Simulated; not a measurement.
# KHF2: short molecular dynamics, part 2 of 2

Aim: for KHF2, run short molecular dynamics at set temperatures.

DFT PBE, scalar-relativistic, plane waves, PAW.

## Step 6: Traces and frames

One row in 8; energies are changes from the first frame, and the pressure holds the kinetic part:

| time (fs) | T (K) | potential (meV/atom) | pressure (GPa) |
| --- | --- | --- | --- |
| 0.0 | 422 | 0.0 | 2.2 |
| 4.0 | 346 | 13.4 | 2.2 |
| 8.0 | 331 | 18.1 | 1.8 |
| 12.0 | 371 | 10.8 | 2.1 |
| 16.0 | 352 | 9.5 | 1.7 |
| 20.0 | 273 | 21.1 | 0.9 |
| 24.0 | 249 | 23.2 | 0.9 |
| 28.0 | 262 | 19.6 | 1.2 |
| 32.0 | 178 | 29.4 | 1.1 |
| 36.0 | 143 | 33.4 | 1.3 |
| 40.0 | 187 | 30.3 | 1.9 |
| 44.0 | 187 | 29.8 | 2.1 |
| 48.0 | 134 | 37.1 | 2.4 |
| 52.0 | 122 | 37.8 | 2.9 |
| 56.0 | 216 | 30.0 | 3.0 |
| 60.0 | 193 | 33.9 | 2.9 |
| 64.0 | 139 | 39.1 | 2.4 |
| 68.0 | 194 | 32.1 | 2.3 |
| 72.0 | 217 | 29.2 | 2.1 |

Frames as positions (Å) and forces (eV/Å):

```xyz
16
Lattice="5.689 0.000 0.000 0.000 5.689 0.000 0.000 0.000 6.833" Properties=species:S:1:pos:R:3:forces:R:3 pbc="T T T" time_fs=50.0 T_K=117
K    -0.141   -0.096    1.733    0.273    0.319    0.021
K     2.934    3.029    5.240   -0.031    0.083   -0.389
K    -0.089    0.021    5.102    0.140    0.174    0.010
K     2.834    2.897    1.694    0.217    0.127    0.489
H     0.018    2.767    0.024   -0.053   -0.429    0.628
H     2.690    0.299    3.383    0.575   -0.395    0.023
H     3.077    0.371   -0.025    0.074   -1.074    0.138
H     0.045    2.932    3.424    0.130   -0.394    0.227
F     0.921    3.362    0.195    0.210    1.147   -0.509
F     3.637    1.040    3.432   -0.359   -0.191    0.065
F     2.306    1.035   -0.086   -0.895    0.501   -0.124
F     4.922    3.705    3.343   -0.326    0.379    0.100
F     2.007    5.095    3.336   -0.108    0.213    0.107
F     4.825    2.022    0.125   -0.296   -0.260   -0.450
F     0.838    2.117    3.603    0.128   -0.010   -0.101
F     3.749    4.974    0.084    0.320   -0.191   -0.236
16
Lattice="5.689 0.000 0.000 0.000 5.689 0.000 0.000 0.000 6.833" Properties=species:S:1:pos:R:3:forces:R:3 pbc="T T T" time_fs=75.0 T_K=208
K    -0.154   -0.116    1.712    0.348    0.312    0.085
K     2.967    3.115    5.185   -0.245   -0.205   -0.076
K    -0.018    0.077    5.083    0.127    0.166    0.070
K     2.886    2.897    1.752    0.003    0.013    0.107
H    -0.030    2.779    0.092    0.477   -0.366    0.614
H     2.725    0.292    3.374    0.318   -0.066    0.143
H     2.988    0.196   -0.092   -0.340    0.212    0.297
H     0.086    2.969    3.428   -0.042   -0.619    0.359
F     0.951    3.493    0.321   -1.052    0.177   -0.665
F     3.565    1.092    3.465    0.228   -0.211    0.033
F     2.254    1.034   -0.121   -0.098   -0.475   -0.160
F     4.870    3.701    3.397    0.475    0.089    0.032
F     2.027    5.104    3.326   -0.313   -0.241    0.032
F     4.859    1.984    0.095    0.468    0.669   -0.314
F     0.885    2.125    3.598   -0.451    0.685   -0.260
F     3.724    4.966    0.055    0.097   -0.140   -0.298
```

Pair distribution functions g(r) over the second half, up to half the cell's height:

| r (Å) | F-H | F-F | F-K |
| --- | --- | --- | --- |
| 1.05 | 7.5 | 0.0 | 0.0 |
| 1.15 | 21.3 | 0.0 | 0.0 |
| 1.25 | 4.8 | 0.0 | 0.0 |
| 1.35 | 0.0 | 0.0 | 0.0 |
| 1.45 | 0.0 | 0.0 | 0.0 |
| 1.55 | 0.0 | 0.0 | 0.0 |
| 1.65 | 0.0 | 0.0 | 0.0 |
| 1.75 | 0.0 | 0.0 | 0.0 |
| 1.85 | 0.0 | 0.0 | 0.0 |
| 1.95 | 0.0 | 0.0 | 0.0 |
| 2.05 | 0.0 | 0.0 | 0.0 |
| 2.15 | 0.0 | 0.0 | 0.0 |
| 2.25 | 0.0 | 3.0 | 0.0 |
| 2.35 | 0.0 | 1.2 | 0.0 |
| 2.45 | 0.2 | 0.0 | 0.7 |
| 2.55 | 0.3 | 0.0 | 2.4 |
| 2.65 | 0.6 | 0.1 | 4.0 |
| 2.75 | 0.8 | 1.3 | 8.0 |

## Step 7: The last frame on a finer mesh

Input file input.yaml:

```yaml
crystal:
  lattice:
    - [5.6888373477, 0.0, 0.0]
    - [0.0, 5.6888373477, 0.0]
    - [0.0, 0.0, 6.8326247509]
  atoms:
    - { symbol: K, position: [0.9729019671, 0.9796315248, 0.2505619506] }
    - { symbol: K, position: [0.5214945776, 0.5474770556, 0.7588595922] }
    - { symbol: K, position: [0.9967647263, 0.0136151428, 0.7439850824] }
    - { symbol: K, position: [0.5073659601, 0.5093095318, 0.2563932063] }
    - { symbol: H, position: [0.9947239328, 0.4885736651, 0.0134132378] }
    - { symbol: H, position: [0.4789424609, 0.051389162, 0.4937530103] }
    - { symbol: H, position: [0.5252773086, 0.0344925633, 0.986528547] }
    - { symbol: H, position: [0.0151958231, 0.5219193667, 0.5017400111] }
    - { symbol: F, position: [0.167173943, 0.6139342484, 0.0469707611] }
    - { symbol: F, position: [0.6265824048, 0.1920157321, 0.5070906835] }
    - { symbol: F, position: [0.3962235212, 0.1817554926, 0.9822738408] }
    - { symbol: F, position: [0.8560715475, 0.6504955876, 0.497201055] }
    - { symbol: F, position: [0.3563624181, 0.8971834076, 0.4867674666] }
    - { symbol: F, position: [0.8541041871, 0.348749106, 0.0138506569] }
    - { symbol: F, position: [0.1556248882, 0.3734701997, 0.5266240277] }
    - { symbol: F, position: [0.6545643393, 0.8729884968, 0.0080898087] }
basis:
  ecutwfc: 420
kpoints:
  mp_grid: { grid: [4, 4, 4] }
hamiltonian:
  xc: pbe
scf:
  occupations: { method: fermi_dirac, width: 0.0388 }
output:
  forces: true
  stress: true
  eigenvalues: true
  populations: true
```

Run with:

```
> dft run input.yaml --threads 4 --pin off --max-ram 5120MiB --backend cpu --events-out ev --progress --plain --runs-dir out
```

Output (excerpt; [...] marks lines left out):

```text
Warning: RAYON_NUM_THREADS=4 ignored (pool sized by the plan → 4); use --threads N
[...]
Pseudopotentials: kind: paw
Pseudopotential: K, paw, valence charge 9, recommended cutoff 420 eV (normal), K.paw
Pseudopotential: H, paw, valence charge 1, recommended cutoff 420 eV (normal), H.paw
Pseudopotential: F, paw, valence charge 7, recommended cutoff 420 eV (normal), F.paw
Functional definition: PBE
[...]
Crystal: 16 atoms, lattice volume = 221.123 Å³
Basis set: ecut = 420 eV, 4355 PW (Γ), exchange–correlation on 80×80×96 points (8 copies of the dense FFT grid, shifted against one another)
Bands: 64, of which v1, the nominal top of the filled ones, is band 48 counted from 1 (47 counted from 0)
Symmetry: 1 space group operations
Space group: P1 (ITA 1), of the structure as read, at distance tolerance 6.0e-5 Å
k-points: 36 of 64 (time reversal used)
[...]
  atom   4  K      0.00314002     0.01273915     0.10708693
  atom   5  H      0.47635602    -0.36622213     0.61403674
  atom   6  H      0.31824975    -0.06614174     0.14335284
  atom   7  H     -0.34026879     0.21252367     0.29751521
  atom   8  H     -0.04154039    -0.61931038     0.35925689
[...]
--- Stress (GPa, compression-positive) ---
        1.002867       0.198025       0.312404
        0.198025       1.031291      -0.095535
        0.312404      -0.095535       1.729175
  P = ⅓ Tr σ = 1.2544 GPa (12.544 kbar)
--- Band table (eV; the first three rows and the last of 36) ---
[...]
--- Löwdin populations: 16 sites ---
  site symbol       q [e]
     0      K      8.1404
     1      K      8.1444
     2      K      8.1406
     3      K      8.1438
     4      H      0.5749
     5      H      0.5694
     6      H      0.5715
     7      H      0.5737
     8      F      7.6145
     9      F      7.6007
    10      F      7.5701
    11      F      7.5939
    12      F      7.5845
    13      F      7.5675
    14      F      7.5886
    15      F      7.6142
  spilling = 0.004243 (of n_electrons = 96.000000)
```

Wall time 6.5 s (4 threads of an x86-64 CPU, shared host); peak memory 0.84 GiB.

Site by site:

| atom | Löwdin electrons |
| --- | --- |
| K1 | 8.14 |
| K2 | 8.14 |
| K3 | 8.14 |
| K4 | 8.14 |
| H5 | 0.57 |
| H6 | 0.57 |
| H7 | 0.57 |
| H8 | 0.57 |
| F9 | 7.61 |
| F10 | 7.60 |
| F11 | 7.57 |
| F12 | 7.59 |
| F13 | 7.58 |
| F14 | 7.57 |
| F15 | 7.59 |
| F16 | 7.61 |

The Löwdin counts miss 0.41 of the 96 electrons, which the atomic orbitals do not span, so they are no charges.

## Step 8: Changed: occupations.method cold, occupations.width 0.3

Changes to input.yaml since step 7:

```diff
@@ -29,7 +29,6 @@
 scf:
-  occupations: { method: fermi_dirac, width: 0.0388 }
+  occupations: { method: cold, width: 0.3 }
 output:
   forces: true
+  eigenvalues: true
   stress: true
-  eigenvalues: true
-  populations: true
```

Run with:

```
> dft run input.yaml --threads 4 --pin off --max-ram 5120MiB --backend cpu --events-out ev --progress --plain --runs-dir out
```

Output (excerpt; [...] marks lines left out):

```text
Warning: RAYON_NUM_THREADS=4 ignored (pool sized by the plan → 4); use --threads N
[...]
[... 5 set-up lines as earlier in the session ...]
[...]
Crystal: 16 atoms, lattice volume = 221.123 Å³
Basis set: ecut = 420 eV, 4355 PW (Γ), exchange–correlation on 80×80×96 points (8 copies of the dense FFT grid, shifted against one another)
Bands: 64, of which v1, the nominal top of the filled ones, is band 48 counted from 1 (47 counted from 0)
[... 2 set-up lines as earlier in the session ...]
k-points: 36 of 64 (time reversal used)
[...]
Fermi energy:    3.618363 eV
Step filling:    the computed levels leave a gap of 6.8393 eV = 22.8 smearing widths at the electron count; against every level under it full and every level over it empty, smearing changes F+E_penalty+E_count by -1.80e-59 meV and its σ→0 estimate by -1.40e-56 meV
[...]
--- Forces (eV/Å), atoms counted from 1 ---
  atom   1  K      0.34767305     0.31220067     0.08469769
  atom   2  K     -0.24508992    -0.20485104    -0.07618671
  atom   3  K      0.12676584     0.16589543     0.07035023
  atom   4  K      0.00314083     0.01273872     0.10708723
  atom   5  H      0.47635778    -0.36622008     0.61403705
  atom   6  H      0.31824594    -0.06614550     0.14335253
  atom   7  H     -0.34027085     0.21252606     0.29751450
  atom   8  H     -0.04153852    -0.61931136     0.35925699
[...]
--- Stress (GPa, compression-positive) ---
        1.002883       0.198020       0.312408
        0.198020       1.031311      -0.095535
        0.312409      -0.095535       1.729190
  P = ⅓ Tr σ = 1.2545 GPa (12.545 kbar)
--- Band table (eV; the first three rows and the last of 36) ---
[...]
```

It took 5 s on 4 threads of an x86-64 CPU, shared host; peak memory 0.8 GiB.

| run | ending | energy change | pressure (GPa) | gap (eV) | force (eV/Å) | cycles | time |
| --- | --- | --- | --- | --- | --- | --- | --- |
| step 7 | converged | 0 | 1.3 | 6.84 | 1.26 | 7 | 6.5 s |
| variant | converged | 0.0 meV/atom (σ→0) | 1.3 | 6.84 | 1.26 | 7 | 5 s |

The changed input (smearing) leaves the energy the same to the digits printed.

Against the trajectory's mesh the free energy moves by +0.0 meV/atom and the forces by up to 0.001 eV/Å.

## Step 9: What came out

The summary covers parts 1 to 2.

| quantity | value |
| --- | --- |
| mean temperature, second half (450 K run) | 176 K, spread 32 K |
| mean pressure, second half (450 K run) | 2.4 GPa |
| mean potential energy above the perfect cell (450 K run) | 32 meV/atom |
| mean square move, first to last frame (450 K run) | F 0.05, H 0.04, K 0.03 Å² |
| step 8, run with occupations.method cold, occupations.width 0.3 (against step 7) | 0.0 meV/atom |

Over the second half of the 450 K run the temperature averages 176 K, with a standard deviation of 32 K. Among the stored frames no atom gets farther than 0.4 Å from its first place (drift of the whole removed), against a shortest distance of 1.13 Å, so within this short run the atoms stay near their sites. The coarse mesh of the trajectory leaves force errors of up to 0.00 eV/Å. Runs this short are not equilibrated, so the means are rough.
